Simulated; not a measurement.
A first try at a formation energy from the elements of CdIn3 and its elements, using the program, Python API.

Interactive session:
```pycon
>>> from collections import Counter
>>> import warnings
>>> import dft as az
>>> import numpy as np
>>> KSPACING = 0.16
>>> FILLING = "cold"
>>> SIGMA = 0.1
>>> def solve(name, crystal):
...     calc = (
...         crystal.calculation()
...         .basis(31 * az.Ry)
...         .functional(az.Functional.PBESOL)
...         .kpoints(spacing=KSPACING)
...         .occupations(FILLING, width=SIGMA)  # fractional filling near the Fermi level
...         .stress()
...     )
...     if name in {"Cd", "In"}:
...         calc = calc.functional("lda")
...     calc = calc.relax(force_tolerance=0.02, max_steps=30, cell=True)
...     return calc.run(threads=1)
...
>>> def counts(outcome):
...     return Counter(site.symbol for site in outcome.lattice.sites)
...
>>> def formation_energy(outcome, mu):
...     n = counts(outcome)
...     return (outcome.report["energy_sigma0_ev"] - sum(k * mu[element] for element, k in n.items())) / sum(n.values())
...
>>> def volume_per_atom(outcome):
...     return abs(np.linalg.det(outcome.lattice.cell_ang)) / len(outcome.lattice.sites)
...
>>> warnings.simplefilter("ignore")
>>> phases = {}
>>> cdin3 = (
...     az.Lattice.fcc(7.451084)
...     .space_group(225)
...     .atom("Cd", [0.0, 0.0, 0.0])
...     .atom("In", [0.25, 0.75, 0.75])
...     .atom("In", [0.5, 0.0, 0.0])
...     .primitive()
... )
>>> phases["CdIn3"] = cdin3
>>> cd = (
...     az.Lattice.from_parameters(2.97887, 2.97887, 5.61765, alpha=90, beta=90, gamma=120)
...     .space_group(194)
...     .atom("Cd", [1 / 3, 2 / 3, 0.25])
... )
>>> phases["Cd"] = cd
>>> in_cell = (
...     az.Lattice.from_parameters(3.25094, 3.25094, 4.9474, alpha=90, beta=90, gamma=90)
...     .space_group(139, hermann_mauguin="I4/mmm")
...     .atom("In", [0.0, 0.0, 0.0])
...     .primitive()
... )
>>> phases["In"] = in_cell
>>> done = {}
>>> for name, crystal in phases.items():
...     done[name] = solve(name, crystal)
...     print(f"{name}: {done[name].report['energy_sigma0_ev']:.4f} eV, {len(done[name].lattice.sites)} atoms")
...
CdIn3: -24760.0844 eV, 4 atoms
Cd: -16235.7755 eV, 2 atoms
In: -5457.1637 eV, 1 atoms
>>> # chemical potentials of the elements at zero temperature
>>> references = {"Cd": "Cd", "In": "In"}
>>> mu = {element: done[name].report["energy_sigma0_ev"] / len(done[name].lattice.sites) for element, name in references.items()}
>>> target = done["CdIn3"]
>>> heat = formation_energy(target, mu)
>>> for element, value in mu.items():
...     print(f"mu({element}) = {value:.4f} eV from {references[element]}, {volume_per_atom(done[references[element]]):.2f} A^3/atom")
...
mu(Cd) = -8117.8878 eV from Cd, 19.93 A^3/atom
mu(In) = -5457.1637 eV from In, 24.55 A^3/atom
>>> print(f"formation energy of CdIn3: {heat:.4f} eV/atom = {96.4853 * heat:.1f} kJ/mol of atoms")
formation energy of CdIn3: -67.6764 eV/atom = -6529.8 kJ/mol of atoms
```

No error stopped it. What is wrong with the input all the same?

The fault: the reference phases are run under another functional than the compound. Mended:

```diff
--- before
+++ after
@@
     )
-    if name in {"Cd", "In"}:
-        calc = calc.functional("lda")
     calc = calc.relax(force_tolerance=0.02, max_steps=30, cell=True)
```

Typed at the interpreter:
```pycon
[earlier lines as before]
>>> def solve(name, crystal):
...     calc = (
...         crystal.calculation()
...         .basis(31 * az.Ry)
...         .functional(az.Functional.PBESOL)
...         .kpoints(spacing=KSPACING)
...         .occupations(FILLING, width=SIGMA)  # fractional filling near the Fermi level
...         .stress()
...     )
...     calc = calc.relax(force_tolerance=0.02, max_steps=30, cell=True)
...     return calc.run(threads=1)
...
>>> def counts(outcome):
...     return Counter(site.symbol for site in outcome.lattice.sites)
...
>>> def formation_energy(outcome, mu):
...     n = counts(outcome)
...     return (outcome.report["energy_sigma0_ev"] - sum(k * mu[element] for element, k in n.items())) / sum(n.values())
...
>>> def volume_per_atom(outcome):
...     return abs(np.linalg.det(outcome.lattice.cell_ang)) / len(outcome.lattice.sites)
...
>>> warnings.simplefilter("ignore")
>>> phases = {}
>>> cdin3 = (
...     az.Lattice.fcc(7.451084)
...     .space_group(225)
...     .atom("Cd", [0.0, 0.0, 0.0])
...     .atom("In", [0.25, 0.75, 0.75])
...     .atom("In", [0.5, 0.0, 0.0])
...     .primitive()
... )
>>> phases["CdIn3"] = cdin3
>>> cd = (
...     az.Lattice.from_parameters(2.97887, 2.97887, 5.61765, alpha=90, beta=90, gamma=120)
...     .space_group(194)
...     .atom("Cd", [1 / 3, 2 / 3, 0.25])
... )
>>> phases["Cd"] = cd
>>> in_cell = (
...     az.Lattice.from_parameters(3.25094, 3.25094, 4.9474, alpha=90, beta=90, gamma=90)
...     .space_group(139, hermann_mauguin="I4/mmm")
...     .atom("In", [0.0, 0.0, 0.0])
...     .primitive()
... )
>>> phases["In"] = in_cell
>>> done = {}
>>> for name, crystal in phases.items():
...     done[name] = solve(name, crystal)
...     print(f"{name}: {done[name].report['energy_sigma0_ev']:.4f} eV, {len(done[name].lattice.sites)} atoms")
...
CdIn3: -24760.0844 eV, 4 atoms
Cd: -16368.1254 eV, 2 atoms
In: -5525.4083 eV, 1 atoms
>>> # chemical potentials of the elements at zero temperature
>>> references = {"Cd": "Cd", "In": "In"}
>>> mu = {element: done[name].report["energy_sigma0_ev"] / len(done[name].lattice.sites) for element, name in references.items()}
>>> target = done["CdIn3"]
>>> heat = formation_energy(target, mu)
>>> for element, value in mu.items():
...     print(f"mu({element}) = {value:.4f} eV from {references[element]}, {volume_per_atom(done[references[element]]):.2f} A^3/atom")
...
mu(Cd) = -8184.0627 eV from Cd, 20.88 A^3/atom
mu(In) = -5525.4083 eV from In, 25.50 A^3/atom
>>> print(f"formation energy of CdIn3: {heat:.4f} eV/atom = {96.4853 * heat:.1f} kJ/mol of atoms")
formation energy of CdIn3: 0.0508 eV/atom = 4.9 kJ/mol of atoms
```

Total energies depend on the potentials; only differences at equal settings carry meaning. The cells come from databases of deposited and of computed structures, and not all need be stable phases. The compound is the structure given, not necessarily its lowest; energies are at zero temperature, with no correction for gases. A semilocal functional's error on such energies is often 0.05 to 0.1 eV an atom, and 0.1 to 0.3 eV against gases such as O2 or F2. Hardware and time: 120 s on 1 thread of Arm Neoverse V1, on a shared host, peak memory 0.56 GiB.
